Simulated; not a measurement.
# Si3N4: elastic constants, part 2 of 4

The task, for Si3N4: relax the cell, relax to small forces and stress and compute the elastic constants.

DFT PBEsol, scalar-relativistic, plane waves, PAW. The steps go on from the part before.

## Step 3: Relaxing cell and atoms

Input file input.yaml:

```yaml
crystal:
  lattice:
    - [7.6014990877, 0.0, 0.0]
    - [-3.8007495438, 6.5830913168, 0.0]
    - [0.0, 0.0, 2.9061]
  atoms:
    - { symbol: Si, position: [0.76848, 0.17458, 0.25] }
    - { symbol: Si, position: [0.5939, 0.76848, 0.75] }
    - { symbol: Si, position: [0.82542, 0.5939, 0.25] }
    - { symbol: Si, position: [0.23152, 0.82542, 0.75] }
    - { symbol: Si, position: [0.4061, 0.23152, 0.25] }
    - { symbol: Si, position: [0.17458, 0.4061, 0.75] }
    - { symbol: "N", position: [0.03051, 0.3303, 0.2485] }
    - { symbol: "N", position: [0.70021, 0.03051, 0.7485] }
    - { symbol: "N", position: [0.6697, 0.70021, 0.2485] }
    - { symbol: "N", position: [0.96949, 0.6697, 0.7485] }
    - { symbol: "N", position: [0.29979, 0.96949, 0.2485] }
    - { symbol: "N", position: [0.3303, 0.29979, 0.7485] }
    - { symbol: "N", position: [0.6666666667, 0.3333333333, 0.2469] }
    - { symbol: "N", position: [0.3333333333, 0.6666666667, 0.7469] }
basis:
  ecutwfc: 420
kpoints:
  mp_grid: { grid: [6, 6, 8] }
hamiltonian:
  xc: pbesol
scf:
  occupations: { method: gaussian, width: 0.02 }
output:
  forces: true
  stress: true
  eigenvalues: true
  write_density: true
  write_potential: true
  elf: true
  volumetric_format: npy
relax:
  adjacent_minimum: "off"
  f_tol: 0.005
  max_steps: 80
  cell: { stress_tol: 0.05 }
```

Command:

```console
$ dft run input.yaml --threads 4 --pin off --max-ram 12288MiB --backend cpu --events-out ev --progress --plain --runs-dir out
```

The program printed:

```text
Warning: RAYON_NUM_THREADS=4 ignored (pool sized by the plan → 4); use --threads N
Engine: dft, x86_64-unknown-linux-gnu
Pseudopotentials: kind: paw
Pseudopotential: Si, paw, valence charge 4, recommended cutoff 420 eV (normal), Si.paw
Pseudopotential: N, paw, valence charge 5, recommended cutoff 420 eV (normal), N.paw
Functional definition: PBEsol
  exchange = pbesol_x
  correlation = pbesol_c
Crystal: 14 atoms, lattice volume = 145.425 Å³
Basis set: ecut = 420 eV, 2823 PW (Γ), exchange–correlation on 108×108×40 points (8 copies of the dense FFT grid, shifted against one another)
Bands: 46, of which v1, the nominal top of the filled ones, is band 32 counted from 1 (31 counted from 0)
Symmetry: 6 space group operations
Space group: P63 (ITA 173), of the structure as read, at distance tolerance 5.3e-5 Å
k-points: 40 of 288 (time reversal used)
Non-local potential: Si, projectors of the file, l = 0: 2, l = 1: 2, l = 2: 2
Non-local potential: N, projectors of the file, l = 0: 2, l = 1: 2, l = 2: 1
PAW form: soft (Blöchl's): semilocal exchange-correlation on the pseudo side does not see the compensation charge
PAW frozen core: Si, regenerated for the run's functional, and the local potential with it (the file was generated under x = pbe(κ = 0.804, μ = 0.2195149727645171), c = pbe(β = 0.06672455060314922))
PAW frozen core: N, regenerated for the run's functional, and the local potential with it (the file was generated under x = pbe(κ = 0.804, μ = 0.2195149727645171), c = pbe(β = 0.06672455060314922))
PAW one-centre angular grid: Si, 110 points (default); XC on 64 Gauss nodes
PAW one-centre angular grid: N, 110 points (default); XC on 64 Gauss nodes
Initial density: superposition of atomic densities (neutral atoms: chi_scale 0, normalization atom), corrected by the library's trained network
Initial wavefunctions: pseudopotential atomic-orbital guess
Functional: x = pbesol(κ = 0.804, μ = 0.12345679012345678), c = pbesol(β = 0.046)
SCF iter   1: F=—  HF=-6773.830960 eV  |F-HF|=—  |Δ(HF+E_count)|=         —  Δρ=9.75e-3  dr2=1.31e-1  ethr=1.77e-3  ⟨swp⟩=7.1  Hψ=9454  notcnv=0  defer=34
preconditioner: auto → Resta (q_TF=auto, 2.379 Å⁻¹)  ε∞=4.0  [insulator: Δε(μ)=4.082 eV  Ē_g=14.190 eV  σ=0.020 eV  W_gap=1.00  n_scr=32 (ndim 8)  ℏωp=24.6 eV  f_vac=0.034  D(μ)=0.00/eV (n_scr^D=0)  ε∞_Penn≈4.0]
SCF iter   2: F=—  HF=-6773.793051 eV  |F-HF|=—  |Δ(HF+E_count)|=   3.79e-2  Δρ=1.77e-3  dr2=3.78e-3  ethr=2.05e-4  ⟨swp⟩=2.0  Hψ=3301  notcnv=0  defer=322
SCF iter   3: F=—  HF=-6773.792911 eV  |F-HF|=—  |Δ(HF+E_count)|=   1.40e-4  Δρ=8.74e-4  dr2=7.69e-4  ethr=5.91e-6  ⟨swp⟩=2.4  Hψ=2772  notcnv=0  defer=322
SCF iter   4: F=—  HF=-6773.792996 eV  |F-HF|=—  |Δ(HF+E_count)|=   8.50e-5  Δρ=1.03e-4  dr2=1.22e-5  ethr=1.20e-6  ⟨swp⟩=2.3  Hψ=2805  notcnv=0  defer=322
SCF iter   5: F=—  HF=-6773.793092 eV  |F-HF|=—  |Δ(HF+E_count)|=   9.62e-5  Δρ=5.45e-5  dr2=3.83e-6  ethr=1.91e-8  ⟨swp⟩=2.0  Hψ=2702  notcnv=0  defer=322
SCF iter   6: F=—  HF=-6773.793092 eV  |F-HF|=—  |Δ(HF+E_count)|=   1.84e-7  Δρ=8.22e-6  dr2=1.05e-7  ethr=5.98e-9  ⟨swp⟩=2.0  Hψ=2628  notcnv=0  defer=322
SCF iter   7: F=-6773.793092 eV  HF=-6773.793092 eV  |F-HF|=2.33e-8  |Δ(HF+E_count)|=   1.22e-7  Δρ=2.18e-6  dr2=1.16e-8  ethr=1.56e-10  ⟨swp⟩=17.9  Hψ=13927  notcnv=0
SCF 1 converged in 7 iterations: F = -6773.793092 eV  dr2 = 1.16e-8
relax step   1: F+E_penalty+E_count = -6773.79309233 eV  Δ(F+E_penalty+E_count) = +0.000e0 eV  max|allowed force component| = 1.220e-1 eV/Å  Δτ_max = 0.0000 Å  P = +2.014 GPa  Ω = 145.425 Å³  (7 SCF iters, dr2 threshold 1.00e-7 eV, accepted)
Crystal: 14 atoms, lattice volume = 145.976 Å³
Basis set: ecut = 420 eV, 2859 PW (Γ), exchange–correlation on 108×108×40 points (8 copies of the dense FFT grid, shifted against one another)
Initial density: handed on by an earlier stage of this run
Initial wavefunctions: those handed on with the density
iter 1 solved again at ethr=3.33e-6 eV; its pass at ethr=3.10e-3 eV (dr2=2.13e-3 eV) is discarded
SCF iter   1: F=—  HF=-6773.798890 eV  |F-HF|=—  |Δ(HF+E_count)|=         —  Δρ=1.17e-3  dr2=2.04e-3  ethr=3.33e-6  ⟨swp⟩=4.8  Hψ=6611  notcnv=0  defer=4
preconditioner: auto → Resta (q_TF=auto, 2.378 Å⁻¹)  ε∞=4.0  [insulator: Δε(μ)=4.195 eV  Ē_g=14.212 eV  σ=0.020 eV  W_gap=1.00  n_scr=32 (ndim 8)  ℏωp=24.6 eV  f_vac=0.035  D(μ)=0.00/eV (n_scr^D=0)  ε∞_Penn≈4.0]
SCF iter   2: F=—  HF=-6773.798287 eV  |F-HF|=—  |Δ(HF+E_count)|=   6.03e-4  Δρ=3.92e-4  dr2=2.19e-4  ethr=3.19e-6  ⟨swp⟩=2.0  Hψ=2820  notcnv=0
SCF iter   3: F=—  HF=-6773.798328 eV  |F-HF|=—  |Δ(HF+E_count)|=   4.05e-5  Δρ=1.62e-4  dr2=4.19e-5  ethr=3.42e-7  ⟨swp⟩=2.0  Hψ=2890  notcnv=0
SCF iter   4: F=—  HF=-6773.798320 eV  |F-HF|=—  |Δ(HF+E_count)|=   8.09e-6  Δρ=2.50e-5  dr2=1.42e-6  ethr=6.54e-8  ⟨swp⟩=2.0  Hψ=3124  notcnv=0
SCF iter   5: F=-6773.798321 eV  HF=-6773.798321 eV  |F-HF|=6.78e-8  |Δ(HF+E_count)|=   1.18e-6  Δρ=1.18e-5  dr2=2.41e-7  ethr=2.19e-9  ⟨swp⟩=15.9  Hψ=15732  notcnv=0
SCF 2 converged in 5 iterations: F = -6773.798321 eV  dr2 = 2.41e-7
relax step   2: F+E_penalty+E_count = -6773.79832095 eV  Δ(F+E_penalty+E_count) = -5.229e-3 eV  max|allowed force component| = 9.021e-2 eV/Å  Δτ_max = 0.0026 Å  P = +0.996 GPa  Ω = 145.976 Å³  energy of the carried Pulay correction = -1.688e-3 eV  (5 SCF iters, dr2 threshold 1.40e-6 eV, accepted)
Crystal: 14 atoms, lattice volume = 146.532 Å³
iter 1 solved again at ethr=3.72e-6 eV; its pass at ethr=3.10e-3 eV (dr2=2.38e-3 eV) is discarded
SCF iter   1: F=—  HF=-6773.800167 eV  |F-HF|=—  |Δ(HF+E_count)|=         —  Δρ=1.28e-3  dr2=2.30e-3  ethr=3.72e-6  ⟨swp⟩=5.0  Hψ=7247  notcnv=0  defer=3
preconditioner: auto → Resta (q_TF=auto, 2.376 Å⁻¹)  ε∞=4.0  [insulator: Δε(μ)=4.193 eV  Ē_g=14.177 eV  σ=0.020 eV  W_gap=1.00  n_scr=32 (ndim 8)  ℏωp=24.5 eV  f_vac=0.036  D(μ)=0.00/eV (n_scr^D=0)  ε∞_Penn≈4.0]
SCF iter   2: F=—  HF=-6773.799489 eV  |F-HF|=—  |Δ(HF+E_count)|=   6.78e-4  Δρ=4.65e-4  dr2=2.77e-4  ethr=3.60e-6  ⟨swp⟩=2.1  Hψ=2809  notcnv=0
SCF iter   3: F=—  HF=-6773.799531 eV  |F-HF|=—  |Δ(HF+E_count)|=   4.23e-5  Δρ=1.77e-4  dr2=4.65e-5  ethr=4.33e-7  ⟨swp⟩=2.0  Hψ=2953  notcnv=0
SCF iter   4: F=—  HF=-6773.799523 eV  |F-HF|=—  |Δ(HF+E_count)|=   8.15e-6  Δρ=2.73e-5  dr2=1.83e-6  ethr=7.26e-8  ⟨swp⟩=2.1  Hψ=3122  notcnv=0
SCF iter   5: F=-6773.799525 eV  HF=-6773.799525 eV  |F-HF|=2.19e-7  |Δ(HF+E_count)|=   1.39e-6  Δρ=7.76e-6  dr2=1.57e-7  ethr=2.19e-9  ⟨swp⟩=15.3  Hψ=15430  notcnv=0
SCF 3 converged in 5 iterations: F = -6773.799525 eV  dr2 = 1.57e-7
relax step   3: F+E_penalty+E_count = -6773.79952495 eV  Δ(F+E_penalty+E_count) = -1.204e-3 eV  max|allowed force component| = 2.919e-2 eV/Å  Δτ_max = 0.0037 Å  P = -0.035 GPa  Ω = 146.532 Å³  energy of the carried Pulay correction = -3.387e-3 eV  (5 SCF iters, dr2 threshold 1.40e-6 eV, accepted)
Crystal: 14 atoms, lattice volume = 146.514 Å³
iter 1 solved again at ethr=6.55e-8 eV; its pass at ethr=3.10e-3 eV (dr2=4.19e-5 eV) is discarded
SCF iter   1: F=—  HF=-6773.799594 eV  |F-HF|=—  |Δ(HF+E_count)|=         —  Δρ=1.92e-4  dr2=4.82e-5  ethr=6.55e-8  ⟨swp⟩=3.1  Hψ=7294  notcnv=0
preconditioner: auto → Resta (q_TF=auto, 2.377 Å⁻¹)  ε∞=4.0  [insulator: Δε(μ)=4.202 eV  Ē_g=14.185 eV  σ=0.020 eV  W_gap=1.00  n_scr=32 (ndim 8)  ℏωp=24.5 eV  f_vac=0.035  D(μ)=0.00/eV (n_scr^D=0)  ε∞_Penn≈4.0]
SCF iter   2: F=—  HF=-6773.799703 eV  |F-HF|=—  |Δ(HF+E_count)|=   1.09e-4  Δρ=9.37e-5  dr2=1.14e-5  ethr=6.55e-8  ⟨swp⟩=2.2  Hψ=2916  notcnv=0
SCF iter   3: F=—  HF=-6773.799699 eV  |F-HF|=—  |Δ(HF+E_count)|=   3.91e-6  Δρ=1.71e-5  dr2=3.97e-7  ethr=1.77e-8  ⟨swp⟩=2.5  Hψ=2883  notcnv=0
SCF iter   4: F=-6773.799699 eV  HF=-6773.799699 eV  |F-HF|=1.13e-8  |Δ(HF+E_count)|=   4.96e-8  Δρ=6.64e-6  dr2=4.90e-8  ethr=8.32e-11  ⟨swp⟩=15.1  Hψ=14386  notcnv=0
SCF 4 converged in 4 iterations: F = -6773.799699 eV  dr2 = 4.90e-8
relax step   4: F+E_penalty+E_count = -6773.79969908 eV  Δ(F+E_penalty+E_count) = -1.741e-4 eV  max|allowed force component| = 5.135e-3 eV/Å  Δτ_max = 0.0016 Å  P = -0.012 GPa  Ω = 146.514 Å³  energy of the carried Pulay correction = -3.334e-3 eV  (4 SCF iters, dr2 threshold 5.33e-8 eV, accepted)
Crystal: 14 atoms, lattice volume = 146.509 Å³
iter 1 solved again at ethr=1.67e-9 eV; its pass at ethr=3.10e-3 eV (dr2=1.07e-6 eV) is discarded
SCF iter   1: F=—  HF=-6773.799600 eV  |F-HF|=—  |Δ(HF+E_count)|=         —  Δρ=3.09e-5  dr2=1.29e-6  ethr=1.67e-9  ⟨swp⟩=3.1  Hψ=7572  notcnv=0
preconditioner: auto → Resta (q_TF=auto, 2.377 Å⁻¹)  ε∞=4.0  [insulator: Δε(μ)=4.205 eV  Ē_g=14.185 eV  σ=0.020 eV  W_gap=1.00  n_scr=32 (ndim 8)  ℏωp=24.5 eV  f_vac=0.035  D(μ)=0.00/eV (n_scr^D=0)  ε∞_Penn≈4.0]
SCF iter   2: F=—  HF=-6773.799723 eV  |F-HF|=—  |Δ(HF+E_count)|=   1.23e-4  Δρ=1.72e-5  dr2=3.89e-7  ethr=1.67e-9  ⟨swp⟩=2.5  Hψ=3104  notcnv=0
SCF iter   3: F=—  HF=-6773.799723 eV  |F-HF|=—  |Δ(HF+E_count)|=   1.09e-7  Δρ=5.32e-6  dr2=4.63e-8  ethr=6.08e-10  ⟨swp⟩=2.1  Hψ=3126  notcnv=0
SCF iter   4: F=-6773.799723 eV  HF=-6773.799723 eV  |F-HF|=5.48e-10  |Δ(HF+E_count)|=   1.05e-8  Δρ=1.37e-6  dr2=1.86e-9  ethr=1.01e-11  ⟨swp⟩=8.2  Hψ=12018  notcnv=0
SCF 5 converged in 4 iterations: F = -6773.799723 eV  dr2 = 1.86e-9
relax step   5: F+E_penalty+E_count = -6773.79972307 eV  Δ(F+E_penalty+E_count) = -2.400e-5 eV  max|allowed force component| = 3.977e-4 eV/Å  Δτ_max = 0.0002 Å  P = -0.001 GPa  Ω = 146.509 Å³  energy of the carried Pulay correction = -3.316e-3 eV  (4 SCF iters, dr2 threshold 6.48e-9 eV, accepted)
Initial wavefunctions: pseudopotential atomic-orbital guess (no wavefunctions were taken with the density)
iter 1 solved again at ethr=2.08e-7 eV; its pass at ethr=3.10e-3 eV (dr2=1.33e-4 eV) is discarded
SCF iter   1: F=—  HF=-6773.803164 eV  |F-HF|=—  |Δ(HF+E_count)|=         —  Δρ=4.56e-5  dr2=4.10e-7  ethr=2.08e-7  ⟨swp⟩=4.7  Hψ=15489  notcnv=0
SCF iter   2: F=—  HF=-6773.803286 eV  |F-HF|=—  |Δ(HF+E_count)|=   1.23e-4  Δρ=2.26e-5  dr2=8.58e-8  ethr=6.40e-10  ⟨swp⟩=2.1  Hψ=3131  notcnv=0
SCF iter   3: F=—  HF=-6773.803287 eV  |F-HF|=—  |Δ(HF+E_count)|=   4.80e-7  Δρ=4.50e-6  dr2=3.70e-9  ethr=1.34e-10  ⟨swp⟩=3.0  Hψ=3303  notcnv=0
SCF iter   4: F=-6773.803287 eV  HF=-6773.803287 eV  |F-HF|=9.09e-12  |Δ(HF+E_count)|=   1.68e-8  Δρ=3.57e-7  dr2=1.20e-10  ethr=1.00e-12  ⟨swp⟩=7.6  Hψ=11053  notcnv=0
SCF 6 converged in 4 iterations: F = -6773.803287 eV  dr2 = 1.20e-10
relax step   6: F+E_penalty+E_count = -6773.80328690 eV  Δ(F+E_penalty+E_count) = -3.564e-3 eV  max|allowed force component| = 4.042e-4 eV/Å  Δτ_max = 0.0000 Å  P = +0.041 GPa  Ω = 146.509 Å³  stress off target by 4.72e-2 GPa  SCF on the basis re-selected at this cell (its energy is not comparable with the rows above)  (4 SCF iters)
basis re-selected at this cell: Δ(F+E_penalty+E_count) = -3.564e-3 eV, ΔP = +0.041 GPa vs the last step (what re-selecting the basis moved, of the pressure what is left beyond the Pulay correction that the steps carried, after the strain that the cell walked since its last selection, with what the two solves' SCF thresholds leave and, on support functions, any second-order correction that the steps lacked; it is no measure of the basis error at this ecutwfc). This SCF's stress stands 4.72e-2 GPa from its target on what of the cell is left free (relax.cell.stress_tol is 5.00e-2 GPa) and its largest allowed force component is 4.04e-4 eV/Å (relax.f_tol is 5.00e-3 eV/Å): within both
SCF converged after 4 iterations
Free energy (F): -6773.803287 eV
Harris-Foulkes:  -6773.803287 eV  (|F-HF|=9.09e-12)
Internal energy: -6773.803287 eV  (E = F + TS)
E sigma→0 (E₀):  -6773.803287 eV
Fermi energy:    10.211559 eV
--- Per-component energies (eV) ---
  E_band       = 53.684744
  E_kinetic    = 1346.594762
  E_local      = -2149.683519  (includes V_loc(G=0)·N_el)
  E_nonlocal   = 511.641352
  E_hartree    = 713.912791
  E_xc         = -818.408884
  E_vxc        = -907.978859  (∫ρ·V_xc dr)
  E_paw        = -3979.166092  (= ΣΔE_a)
  E_vpaw       = -174.715541  (= ΣTr[D̂ρ^β])
  E_aug_tail   = 0.000809  (compensation charges beyond the density's cutoff)
  E_ewald      = -2399.108660
  E_core_change = 0.414155  (= ΣΔE_core)
  E_smearing   = -0.000000  (= −TS)
  E_closure    = -0.000000  (closes the sum)
  Σ components = -6773.803287   (vs F -6773.803287, Δ=0.00e0)
--- Forces (eV/Å), atoms counted from 1 ---
  atom   1  Si     0.00014769     0.00002298    -0.00005002
  atom   2  Si     0.00005394     0.00013939    -0.00005002
  atom   3  Si    -0.00009374     0.00011641    -0.00005002
  atom   4  Si    -0.00014769    -0.00002298    -0.00005002
  atom   5  Si    -0.00005394    -0.00013939    -0.00005002
  atom   6  Si     0.00009374    -0.00011641    -0.00005002
  atom   7  N     -0.00034390    -0.00021268     0.00003602
  atom   8  N      0.00001224    -0.00040417     0.00003602
  atom   9  N      0.00035614    -0.00019149     0.00003602
  atom  10  N      0.00034390     0.00021268     0.00003602
  atom  11  N     -0.00001224     0.00040417     0.00003602
  atom  12  N     -0.00035614     0.00019149     0.00003602
  atom  13  N     -0.00000000    -0.00000000     0.00004178
  atom  14  N      0.00000000     0.00000000     0.00004178
  max |Σ_I F_I| component: 4.25e-7 eV/Å
--- Stress (GPa, compression-positive) ---
        0.047199       0.000000       0.000000
       -0.000000       0.047199       0.000000
        0.000000       0.000000       0.027161
  P = ⅓ Tr σ = 0.0405 GPa (0.405 kbar)
--- Band table (eV; the first three rows and the last of 40) ---
  k-point 0: bands = ["-10.0428", "-8.5659", "-8.5659", "-7.9456", "-7.8022", "-7.8022", "-6.5451", "-6.2277", "0.0297", "0.0297", "0.1181", "0.7496", "0.7496", "2.2614", "2.2614", "3.1177", "3.5624", "4.0642", "4.0642", "4.2521", "4.2521", "4.8139", "4.8139", "4.8409", "5.3583", "6.5835", "6.5835", "6.8188", "6.8188", "7.6483", "7.7350", "7.9203", "12.3140", "12.7106", "12.9011", "12.9011", "13.2020", "13.2020", "13.8991", "15.4584", "16.0188", "16.0188", "16.6610", "17.5261", "17.5261", "17.8010"]
  k-point 1: bands = ["-9.8544", "-8.3962", "-8.3962", "-7.8138", "-7.6553", "-7.6552", "-6.4696", "-6.1990", "0.0525", "0.0525", "0.2391", "0.7820", "0.7820", "2.3294", "2.3294", "2.7807", "3.1311", "3.5421", "3.5421", "3.6272", "3.6272", "4.5949", "4.7168", "4.7168", "4.7774", "6.5432", "6.5432", "6.8527", "6.8527", "7.0322", "7.1984", "8.1091", "13.3302", "13.4509", "13.7551", "13.7551", "13.7600", "13.7600", "14.2266", "15.5393", "15.8193", "15.8193", "17.0703", "17.0876", "17.0876", "17.2136"]
  k-point 2: bands = ["-9.3111", "-7.9217", "-7.9217", "-7.4691", "-7.2670", "-7.2670", "-6.2940", "-6.1964", "-0.1755", "-0.1755", "0.5380", "0.5380", "0.5576", "1.4119", "2.3117", "2.3117", "2.6085", "2.6398", "2.6398", "3.0705", "3.0705", "3.5432", "4.4942", "4.6619", "4.6619", "5.8980", "6.4398", "6.4398", "6.5074", "6.7900", "6.7900", "8.0519", "13.6655", "13.6655", "14.5287", "14.7143", "14.7143", "14.9584", "15.1859", "15.7194", "15.7194", "15.9081", "15.9176", "15.9176", "16.4884", "16.8775"]
  k-point 39: bands = ["-7.5014", "-7.5014", "-6.8961", "-6.8961", "-6.8769", "-6.8769", "-6.2097", "-6.2097", "-1.0310", "-1.0310", "-0.4004", "-0.4004", "-0.1601", "-0.1601", "1.6006", "1.6006", "1.9041", "1.9041", "3.2776", "3.2776", "3.5079", "3.5079", "3.7591", "3.7591", "5.3621", "5.3621", "6.2099", "6.2099", "6.7186", "6.7186", "6.9917", "6.9917", "12.9875", "12.9875", "13.7968", "13.7968", "14.1577", "14.1577", "14.3520", "14.3520", "14.5994", "14.5994", "15.6094", "15.6094", "17.0262", "17.0262"]
--- Relaxed structure (5 steps of the walk, 5 accepted, 1 SCFs on fresh bases) ---
  F+E_penalty+E_count = -6773.80328690 eV   max|allowed force component| = 4.042e-4 eV/Å   (the final SCF, on the basis selected at the relaxed cell)
  cell:  # Å, volume = 146.5086 Å³
    - [7.624150956200194, -2.8953376883334536e-11, 1.2524970876716086e-18]
    - [-3.8120754780750223, 6.602708410371264, -6.26248543831684e-19]
    - [4.788373641154637e-19, 4.700735009643192e-34, 2.9103790015670126]
  atoms:
    - { symbol: Si, position: [0.7675695387162857, 0.17394370518636967, 0.24891488705018652] }
    - { symbol: Si, position: [0.5936258335299162, 0.7675695387162859, 0.7489148870501866] }
    - { symbol: Si, position: [0.8260562948136303, 0.5936258335299163, 0.24891488705018652] }
    - { symbol: Si, position: [0.232430461283714, 0.8260562948136303, 0.7489148870501866] }
    - { symbol: Si, position: [0.40637416647008373, 0.23243046128371397, 0.24891488705018652] }
    - { symbol: Si, position: [0.17394370518636967, 0.4063741664700837, 0.7489148870501866] }
    - { symbol: N, position: [0.029625295140517732, 0.32999955288274896, 0.2489143518982056] }
    - { symbol: N, position: [0.6996257422577687, 0.029625295140517746, 0.7489143518982058] }
    - { symbol: N, position: [0.6700004471172509, 0.6996257422577687, 0.2489143518982056] }
    - { symbol: N, position: [0.9703747048594821, 0.6700004471172508, 0.7489143518982058] }
    - { symbol: N, position: [0.3003742577422313, 0.9703747048594821, 0.2489143518982056] }
    - { symbol: N, position: [0.32999955288274907, 0.3003742577422313, 0.7489143518982058] }
    - { symbol: N, position: [0.6666666666666667, 0.3333333333333332, 0.24891228315482383] }
    - { symbol: N, position: [0.33333333333333326, 0.6666666666666666, 0.7489122831548237] }
```

Wall time 23 s (4 threads of Intel Xeon 6975P-C (Granite Rapids), shared host); peak memory 0.64 GiB.

Relaxation path:

```
step  energy from step 1 (eV/cell)  largest force component (eV/Å)  pressure (GPa)  volume (Å³)
   1                        0.0000                          0.1220            2.01       145.43
   2                       -0.0052                          0.0902            1.00       145.98
   3                       -0.0064                          0.0292           -0.03       146.53
   4                       -0.0066                          0.0051           -0.01       146.51
   5                       -0.0066                          0.0004            0.00       146.51
   6                       -0.0102                          0.0004            0.04       146.51
```

Step 1 is the start. Step 6 repeats the geometry before it on a plane-wave basis chosen anew for that cell, so its energy need not be comparable with the rows above.

|  | before | after | change |
| --- | --- | --- | --- |
| a (Å) | 7.601 | 7.624 | +0.3 % |
| b (Å) | 7.601 | 7.624 | +0.3 % |
| c (Å) | 2.906 | 2.910 | +0.1 % |
| volume (Å³/atom) | 10.39 | 10.46 | +0.7 % |
| shortest distance (Å) | 1.729 | 1.733 | +0.2 % |
| space group (0.01 Å) | P6_3 | P6_3/m | changed |

Density in a lattice plane of the grid's cell (edges 7.62 and 7.62 Å, at 0.249 of the third edge), which holds Si and N.

Values in e/Å³, 12 rows by 12 columns:
```
0.01 0.06 0.54 2.83 1.78 0.21 0.05 0.07 0.11 0.10 0.06 0.02
0.05 0.10 0.36 0.58 0.21 0.06 0.05 0.12 0.38 0.53 0.19 0.06
0.15 0.10 0.12 0.11 0.09 0.08 0.11 0.59 2.89 2.03 0.38 0.18
0.21 0.07 0.05 0.08 0.11 0.09 0.21 1.78 3.62 1.31 0.30 0.29
0.11 0.05 0.06 0.09 0.08 0.06 0.20 0.73 0.77 0.36 0.08 0.26
0.09 0.21 0.20 0.11 0.05 0.05 0.09 0.15 0.32 0.63 0.37 0.13
0.76 1.73 0.57 0.12 0.07 0.11 0.12 0.31 1.56 1.66 0.31 0.15
3.62 2.89 0.38 0.11 0.21 0.27 0.39 1.72 3.62 1.57 0.32 0.77
2.09 0.55 0.10 0.15 0.29 0.08 0.62 1.52 1.72 0.64 0.37 1.28
0.20 0.06 0.05 0.18 0.30 0.35 0.31 0.30 0.39 0.08 0.28 0.38
0.02 0.01 0.06 0.38 1.31 0.75 0.15 0.12 0.27 0.29 0.17 0.06
0.01 0.02 0.20 2.09 3.62 0.76 0.09 0.11 0.21 0.15 0.05 0.01
```
Columns run along the first of these edges and rows up along the second, over one cell in 12 and 12 even steps from the bottom left corner. Atoms in the plane (fractional): Si at (0.77, 0.17), Si at (0.83, 0.59), Si at (0.41, 0.23), N at (0.03, 0.33), N at (0.67, 0.70), N at (0.30, 0.97), N at (0.67, 0.33).

ELF in the same plane.

Ten even steps from '0' (0.00) to '9' (0.89):
```
001589516973000000000000
001588778730000000122200
000368874100000136776310
000134320000013688987310
100011000000037866897321
210000000000168504995122
210000000000388669961122
100000000001589999623122
000000000001467653121121
135421000000111136774210
688763100000001479995102
987873100111136778873137
515862001221389614873379
348830012211699438963798
898400122132798899723999
874000211112566785223899
530001234653223421212566
100002589985101111112211
000036999996201232221000
000379843896101121100000
```
Columns run along the first of these edges and rows up along the second, over one cell in 24 and 20 even steps from the bottom left corner. Atoms in the plane (fractional): Si at (0.77, 0.17), Si at (0.83, 0.59), Si at (0.41, 0.23), N at (0.03, 0.33), N at (0.67, 0.70), N at (0.30, 0.97), N at (0.67, 0.33).

Both are smooth fields of the valence electrons: close to the nuclei they are not physical.

The highest ELF values outside the cores: 0.90 on the N–Si line, 0.8 Å from N; 0.84 beside N, off the lines to its neighbours, 0.7 Å from N; 0.84 in the shell around N, 0.6 Å from N.

(Part 2 of 4 ends here.)
